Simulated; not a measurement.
# RbFeF4: magnetic order and moments, part 3 of 4

This session on RbFeF4 sets out to make a base run at the listed cell, then find which magnetic order is lowest.

DFT PBE, scalar-relativistic, plane waves, PAW.

**6. Start: large parallel starting moments**

The input, input.yaml:

```yaml
crystal:
  lattice:
    - [3.894064785, 0.0, 0.0]
    - [0.0, 3.894064785, 0.0]
    - [0.0, 0.0, 6.37808434]
  atoms:
    - { symbol: Rb, position: [0.0, 0.0, 0.0] }
    - { symbol: Fe, position: [0.5, 0.5, 0.5], spin: 5.0 }
    - { symbol: F, position: [0.5, 0.5, 0.79594812] }
    - { symbol: F, position: [0.5, 0.5, 0.20405188] }
    - { symbol: F, position: [0.5, 0.0, 0.5] }
    - { symbol: F, position: [0.0, 0.5, 0.5] }
basis:
  ecutwfc: 420
kpoints:
  mp_grid: { grid: [10, 10, 6] }
hamiltonian:
  xc: pbe
scf:
  occupations: { method: gaussian, width: 0.1 }
  lower_state_search: "off"
output:
  forces: true
  stress: true
  eigenvalues: true
  populations: true
magnetization:
  spin_polarized: true
```

Command:

```sh
> dft run input.yaml --threads 1 --pin off --max-ram 2560MiB --backend cpu --events-out ev --progress --plain --runs-dir out
```

What it wrote:

```text
Warning: RAYON_NUM_THREADS=1 ignored (pool sized by the plan → 1); use --threads N
Engine: dft, aarch64-unknown-linux-gnu
Pseudopotentials: kind: paw
Pseudopotential: Rb, paw, valence charge 9, recommended cutoff 420 eV (normal), Rb.paw
Pseudopotential: Fe, paw, valence charge 16, recommended cutoff 420 eV (normal), Fe.paw
Pseudopotential: F, paw, valence charge 7, recommended cutoff 420 eV (normal), F.paw
Functional definition: PBE
  parameter kappa = 0.804
  parameter beta = 0.06672455060314922
  exchange = pbe_x(kappa = kappa, mu = beta*pi^2/3)
  correlation = pbe_c(beta = beta)
Crystal: 6 atoms, lattice volume = 96.716 Å³
Basis set: ecut = 420 eV, 1893 PW (Γ), exchange–correlation on 54×54×90 points (8 copies of the dense FFT grid, shifted against one another)
Bands: 35, of which v1, the nominal top of the filled ones, is band 27 counted from 1 (26 counted from 0)
Symmetry: 16 space group operations
Space group: P4/mmm (ITA 123), of the structure as read, at distance tolerance 4.6e-5 Å
Magnetic group: BNS 123.339 (UNI 999), of the structure as read, at distance tolerance 4.6e-5 Å
k-points: 84 of 600
Non-local potential: Rb, projectors of the file, l = 0: 3, l = 1: 2, l = 2: 2
Non-local potential: Fe, projectors of the file, l = 0: 3, l = 1: 2, l = 2: 3, l = 3: 1
Non-local potential: F, projectors of the file, l = 0: 2, l = 1: 2, l = 2: 1
PAW form: soft (Blöchl's): semilocal exchange-correlation on the pseudo side does not see the compensation charge
PAW one-centre angular grid: Rb, 110 points (default); XC on 64 Gauss nodes
PAW one-centre angular grid: Fe, 590 points (default); XC on 64 Gauss nodes
PAW one-centre angular grid: F, 110 points (default); XC on 64 Gauss nodes
Initial density: superposition of atomic densities (chi_scale 0.1, normalization cell, long waves kept (reshape's long-wave potential 0.15 eV rms))
Starting moments: Σ|m| = 5 μB on 1 of 6 sites
Initial wavefunctions: pseudopotential atomic-orbital guess
Functional: x = pbe(κ = 0.804, μ = 0.2195149727645171), c = pbe(β = 0.06672455060314922)
SCF iter   1: F=—  HF=-10998.586501 eV  |F-HF|=—  |Δ(HF+E_count)|=         —  Δρ=3.83e-1 (↑1.08e-1 ↓3.83e-1)  dr2=1.86e2  dr2_m=2.49e1  M=1.555 μB ∫|m|=1.580 μB  β_m=0.30  ethr=3.10e-3  ⟨swp⟩=7.7  Hψ=26344  notcnv=0
preconditioner: auto → Kerker (q_TF=auto, 2.468 Å⁻¹)  [metal: Δε(μ)=0.012 eV  Ē_g=12.959 eV  σ=0.100 eV  W_gap=0.07  n_scr=20 (ndim 8)  ℏωp=24.8 eV  f_vac=0.069  D(μ)=10.31/eV (n_scr^D=140)]
spin=Collinear: Kerker preconditioning applied to the charge; magnetization (m = ρ↑ − ρ↓) channel mixes plain (no charge-response kernel on spin).
SCF iter   2: F=—  HF=-10989.223692 eV  |F-HF|=—  |Δ(HF+E_count)|=    9.36e0  Δρ=1.14e-1 (↑6.41e-2 ↓1.14e-1)  dr2=1.87e1  dr2_m=1.38e0  M=4.933 μB ∫|m|=4.934 μB  β_m=1.00  ethr=3.10e-3  ⟨swp⟩=4.1  Hψ=19410  notcnv=0  defer=328
SCF iter   3: F=—  HF=-10985.508405 eV  |F-HF|=—  |Δ(HF+E_count)|=    3.72e0  Δρ=5.12e-2 (↑4.00e-2 ↓5.12e-2)  dr2=6.84e0  dr2_m=7.47e-2  M=5.000 μB ∫|m|=5.006 μB  β_m=1.00  ethr=3.10e-3  ⟨swp⟩=3.1  Hψ=13396  notcnv=0  defer=437
SCF iter   4: F=—  HF=-10985.130550 eV  |F-HF|=—  |Δ(HF+E_count)|=   3.78e-1  Δρ=5.16e-2 (↑2.04e-2 ↓5.16e-2)  dr2=3.41e0  dr2_m=4.53e-1  M=4.590 μB ∫|m|=4.594 μB  β_m=0.30  ethr=3.10e-3  ⟨swp⟩=3.5  Hψ=14463  notcnv=0  defer=625
SCF iter   5: F=—  HF=-10984.605361 eV  |F-HF|=—  |Δ(HF+E_count)|=   5.25e-1  Δρ=1.17e-2 (↑1.17e-2 ↓1.13e-2)  dr2=6.97e-1  dr2_m=4.68e-2  M=4.955 μB ∫|m|=4.964 μB  β_m=1.00  ethr=3.10e-3  ⟨swp⟩=3.1  Hψ=12877  notcnv=0  defer=496
SCF iter   6: F=—  HF=-10984.606707 eV  |F-HF|=—  |Δ(HF+E_count)|=   1.35e-3  Δρ=1.35e-2 (↑1.08e-2 ↓1.35e-2)  dr2=7.61e-1  dr2_m=4.54e-3  M=4.995 μB ∫|m|=5.009 μB  β_m=1.00  ethr=1.31e-3  ⟨swp⟩=3.1  Hψ=9244  notcnv=0  defer=475
SCF iter   7: F=—  HF=-10984.500047 eV  |F-HF|=—  |Δ(HF+E_count)|=   1.07e-1  Δρ=7.55e-3 (↑5.51e-3 ↓7.55e-3)  dr2=1.50e-1  dr2_m=1.69e-2  M=4.956 μB ∫|m|=4.969 μB  β_m=0.30  ethr=1.31e-3  ⟨swp⟩=2.4  Hψ=8635  notcnv=0  defer=595
SCF iter   8: F=—  HF=-10984.572381 eV  |F-HF|=—  |Δ(HF+E_count)|=   7.23e-2  Δρ=1.73e-2 (↑4.76e-3 ↓1.73e-2)  dr2=2.61e-1  dr2_m=7.49e-2  M=4.838 μB ∫|m|=4.852 μB  β_m=0.30  ethr=2.83e-4  ⟨swp⟩=2.4  Hψ=11374  notcnv=0  defer=643
SCF iter   9: F=—  HF=-10984.570850 eV  |F-HF|=—  |Δ(HF+E_count)|=   1.53e-3  Δρ=9.00e-3 (↑3.14e-3 ↓9.00e-3)  dr2=1.02e-1  dr2_m=1.51e-2  M=4.874 μB ∫|m|=4.891 μB  β_m=1.00  ethr=2.83e-4  ⟨swp⟩=1.5  Hψ=6917  notcnv=0  defer=625
SCF iter  10: F=—  HF=-10984.569644 eV  |F-HF|=—  |Δ(HF+E_count)|=   1.21e-3  Δρ=3.72e-3 (↑2.92e-3 ↓3.72e-3)  dr2=3.77e-3  dr2_m=8.54e-3  M=4.915 μB ∫|m|=4.935 μB  β_m=1.00  ethr=1.92e-4  ⟨swp⟩=2.4  Hψ=10406  notcnv=0  defer=625
SCF iter  11: F=—  HF=-10984.575373 eV  |F-HF|=—  |Δ(HF+E_count)|=   5.73e-3  Δρ=3.53e-3 (↑1.32e-3 ↓3.53e-3)  dr2=1.32e-2  dr2_m=2.80e-3  M=4.951 μB ∫|m|=4.972 μB  β_m=1.00  ethr=7.12e-6  ⟨swp⟩=2.0  Hψ=10630  notcnv=0  defer=625
SCF iter  12: F=—  HF=-10984.573661 eV  |F-HF|=—  |Δ(HF+E_count)|=   1.71e-3  Δρ=1.16e-3 (↑1.16e-3 ↓6.10e-4)  dr2=1.44e-3  dr2_m=4.23e-4  M=4.942 μB ∫|m|=4.962 μB  β_m=0.30  ethr=7.12e-6  ⟨swp⟩=2.5  Hψ=9974  notcnv=0  defer=625
SCF iter  13: F=—  HF=-10984.576760 eV  |F-HF|=—  |Δ(HF+E_count)|=   3.10e-3  Δρ=1.60e-3 (↑8.89e-4 ↓1.60e-3)  dr2=1.65e-3  dr2_m=7.45e-4  M=4.931 μB ∫|m|=4.952 μB  β_m=0.30  ethr=2.71e-6  ⟨swp⟩=2.0  Hψ=8760  notcnv=0  defer=625
Mixer restart at iter 13: flushing history
spin-set hold released at iteration 13 (site moments contracting): the magnetisation degrees of freedom join the quasi-Newton model from the next iteration; the mixer history was flushed
SCF iter  14: F=—  HF=-10984.577595 eV  |F-HF|=—  |Δ(HF+E_count)|=   8.35e-4  Δρ=7.89e-4 (↑4.92e-4 ↓7.89e-4)  dr2=5.41e-4  dr2_m=1.42e-4  M=4.937 μB ∫|m|=4.958 μB  β_m=0.57  ethr=2.71e-6  ⟨swp⟩=1.1  Hψ=5291  notcnv=0  defer=625
SCF iter  15: F=—  HF=-10984.578645 eV  |F-HF|=—  |Δ(HF+E_count)|=   1.05e-3  Δρ=3.60e-4 (↑3.60e-4 ↓2.39e-4)  dr2=9.70e-5  dr2_m=6.07e-5  M=4.947 μB ∫|m|=4.969 μB  β_m=0.76  ethr=1.02e-6  ⟨swp⟩=2.0  Hψ=7950  notcnv=0  defer=625
SCF iter  16: F=—  HF=-10984.578780 eV  |F-HF|=—  |Δ(HF+E_count)|=   1.34e-4  Δρ=6.03e-4 (↑2.17e-4 ↓6.03e-4)  dr2=3.79e-4  dr2_m=8.69e-5  M=4.954 μB ∫|m|=4.976 μB  β_m=0.71  ethr=1.83e-7  ⟨swp⟩=2.0  Hψ=9416  notcnv=0  defer=625
SCF iter  17: F=—  HF=-10984.578728 eV  |F-HF|=—  |Δ(HF+E_count)|=   5.21e-5  Δρ=8.85e-5 (↑8.85e-5 ↓6.35e-5)  dr2=2.43e-5  dr2_m=2.34e-6  M=4.953 μB ∫|m|=4.975 μB  β_m=0.72  ethr=1.83e-7  ⟨swp⟩=2.0  Hψ=9758  notcnv=0  defer=630
SCF iter  18: F=—  HF=-10984.577968 eV  |F-HF|=—  |Δ(HF+E_count)|=   7.59e-4  Δρ=5.86e-5 (↑4.74e-5 ↓5.86e-5)  dr2=1.30e-5  dr2_m=1.30e-6  M=4.953 μB ∫|m|=4.975 μB  β_m=0.86  ethr=4.58e-8  ⟨swp⟩=2.0  Hψ=9571  notcnv=0  defer=630
SCF iter  19: F=—  HF=-10984.577968 eV  |F-HF|=—  |Δ(HF+E_count)|=   6.03e-7  Δρ=2.67e-5 (↑2.18e-5 ↓2.67e-5)  dr2=5.26e-6  dr2_m=5.40e-8  M=4.953 μB ∫|m|=4.975 μB  β_m=0.90  ethr=2.45e-8  ⟨swp⟩=2.1  Hψ=7241  notcnv=0  defer=630
SCF iter  20: F=—  HF=-10984.577967 eV  |F-HF|=—  |Δ(HF+E_count)|=   7.61e-7  Δρ=3.49e-5 (↑2.49e-5 ↓3.49e-5)  dr2=3.12e-6  dr2_m=2.34e-7  M=4.953 μB ∫|m|=4.975 μB  β_m=0.85  ethr=9.92e-9  ⟨swp⟩=2.0  Hψ=8508  notcnv=0  defer=630
SCF iter  21: F=—  HF=-10984.577966 eV  |F-HF|=—  |Δ(HF+E_count)|=   3.55e-7  Δρ=2.13e-5 (↑1.02e-5 ↓2.13e-5)  dr2=8.90e-7  dr2_m=7.88e-8  M=4.952 μB ∫|m|=4.975 μB  β_m=0.92  ethr=5.88e-9  ⟨swp⟩=2.0  Hψ=6720  notcnv=0  defer=630
iter 22 met the thresholds in force, and the SCF goes on: an eigenvalue changes by 0.66 meV, over its tolerance of 0.50 meV (output.eigenvalues, Limitations)
SCF iter  22: F=-10984.577966 eV  HF=-10984.577966 eV  |F-HF|=2.47e-8  |Δ(HF+E_count)|=   8.13e-8  Δρ=3.70e-6 (↑2.70e-6 ↓3.70e-6)  dr2=5.95e-8  dr2_m=2.68e-9  M=4.952 μB ∫|m|=4.974 μB  β_m=0.96  ethr=1.89e-10  ⟨swp⟩=10.9  Hψ=30696  notcnv=0
SCF iter  23: F=-10984.577966 eV  HF=-10984.577966 eV  |F-HF|=5.18e-9  |Δ(HF+E_count)|=   8.15e-9  Δρ=1.91e-6 (↑1.20e-6 ↓1.91e-6)  dr2=9.30e-9  dr2_m=8.74e-10  M=4.952 μB ∫|m|=4.974 μB  ethr=1.12e-10  ⟨swp⟩=2.0  Hψ=18492  notcnv=0
SCF 1 converged in 23 iterations: F = -10984.577966 eV  dr2 = 9.30e-9
SCF converged after 23 iterations
an eigenvalue changed by more than its tolerance at an iteration that met the thresholds in force, so the SCF went on 1 time: the last check found none over its tolerance
Magnetization: 4.9522 μB (28.9761 up, 24.0239 down)
Absolute magnetization: 4.9745 μB (∫|ρ↑−ρ↓|, with the PAW one-centre terms)
Spin contamination: 0.0047 ħ² per cell (⟨S²⟩ above its minimum at these occupations)
Per-site moments (μB) at R_I (Å): [(0.0019804113110347995, 1.2563092759142613), (3.8572299922781186, 0.7786276037200819), (0.14639616565108024, 0.7786276037200819), (0.14639616565107974, 0.7786276037200819), (0.17763475514136193, 0.80315086190625), (0.17763475514136104, 0.80315086190625)]
Free energy (F): -10984.577966 eV
Harris-Foulkes:  -10984.577966 eV  (|F-HF|=5.18e-9)
Internal energy: -10984.574185 eV  (E = F + TS)
E sigma→0 (E₀):  -10984.576076 eV
Entropy (-TS):   -0.003782 eV (-0.630 meV/atom)
Fermi energy:    4.370436 eV
--- Per-component energies (eV) ---
  E_band       = -679.623942
  E_kinetic    = 1351.613149
  E_local      = -7327.122587  (includes V_loc(G=0)·N_el)
  E_nonlocal   = 694.267777
  E_hartree    = 2946.092196
  E_xc         = -564.092577
  E_vxc        = -692.878616  (∫ρ·V_xc dr)
  E_paw        = -4786.568350  (= ΣΔE_a)
  E_vpaw       = -597.704666  (= ΣTr[D̂ρ^β])
  E_aug_tail   = 0.009775  (compensation charges beyond the density's cutoff)
  E_ewald      = -3298.773567
  E_smearing   = -0.003782  (= −TS)
  E_closure    = 0.000000  (closes the sum)
  Σ components = -10984.577966   (vs F -10984.577966, Δ=0.00e0)
--- Forces (eV/Å), atoms counted from 1 ---
  atom   1  Rb    -0.00000000    -0.00000000     0.00000000
  atom   2  Fe     0.00000000    -0.00000000     0.00000000
  atom   3  F      0.00000000     0.00000000     0.21787791
  atom   4  F      0.00000000     0.00000000    -0.21787791
  atom   5  F      0.00000000     0.00000000     0.00000000
  atom   6  F      0.00000000     0.00000000     0.00000000
  max |Σ_I F_I| component: 3.37e-29 eV/Å
--- Stress (GPa, compression-positive) ---
        3.667348       0.000000       0.000000
        0.000000       3.667348       0.000000
        0.000000       0.000000       3.634989
  P = ⅓ Tr σ = 3.6566 GPa (36.566 kbar)
--- Band table (eV; the first three rows and the last of 168) ---
  k-point 0 ↑: bands = ["-86.8455", "-52.8712", "-52.8712", "-52.7180", "-21.0097", "-19.1619", "-18.6181", "-17.8876", "-17.6855", "-5.0849", "-4.8763", "-4.8763", "-2.0099", "-1.6433", "-1.6433", "-0.6435", "-0.6435", "-0.4841", "-0.0745", "0.5877", "0.6510", "0.6719", "0.6719", "1.2097", "1.2097", "1.3455", "1.9099", "1.9099", "2.5570", "8.5060", "10.8773", "11.6660", "13.3134", "13.9597", "14.6540"]
  k-point 1 ↑: bands = ["-86.8455", "-52.8712", "-52.8712", "-52.7179", "-21.0092", "-19.1618", "-18.6181", "-17.8762", "-17.6989", "-5.0822", "-4.8762", "-4.8762", "-1.9089", "-1.6457", "-1.6457", "-0.6429", "-0.6429", "-0.5395", "-0.0745", "0.5868", "0.6510", "0.6718", "0.6718", "1.1105", "1.2263", "1.2263", "1.8935", "1.8935", "2.7181", "8.7017", "10.9003", "11.5013", "12.8475", "14.5432", "14.6714"]
  k-point 2 ↑: bands = ["-86.8455", "-52.8712", "-52.8712", "-52.7179", "-21.0081", "-19.1618", "-18.6181", "-17.8458", "-17.7334", "-5.0766", "-4.8759", "-4.8759", "-1.6503", "-1.6503", "-1.6470", "-0.7072", "-0.6417", "-0.6417", "-0.0745", "0.5851", "0.6510", "0.6711", "0.6711", "0.7322", "1.2623", "1.2623", "1.8578", "1.8578", "2.9450", "9.2424", "10.8837", "10.9474", "12.5883", "14.7068", "14.7068"]
  k-point 83 ↓: bands = ["-81.8050", "-47.9451", "-47.9451", "-47.8357", "-20.9171", "-18.3363", "-18.3363", "-17.5409", "-17.5206", "-5.3375", "-5.3375", "-4.9995", "-2.7097", "-1.7559", "-1.0543", "-0.4761", "-0.4761", "0.0047", "0.1074", "1.0964", "1.0964", "1.5978", "1.7843", "1.7843", "5.4427", "5.4427", "5.4543", "7.4884", "7.6675", "12.1994", "12.4268", "12.6130", "12.6130", "14.8174", "15.5240"]
--- Löwdin populations: 6 sites ---
  site symbol       q [e]    m [muB]
     0     Rb      8.1534     0.0027
     1     Fe     14.2646     4.0634
     2      F      7.6161     0.1929
     3      F      7.6161     0.1929
     4      F      7.5831     0.2343
     5      F      7.5831     0.2343
  spilling = 0.003465 (of n_electrons = 53.000000)
```

It took 66 s on 1 thread of Arm Neoverse V2, shared host; peak memory 0.61 GiB.

Read-out: -1830.7627 eV/atom at zero smearing, pressure 3.66 GPa, largest force 0.218 eV/Å and no gap on the mesh. Site moments in spheres: Fe +3.86, F +0.15 (×2), F +0.18 (×2) μB; cell moment 4.95 μB.

[end of part 3 of 4]
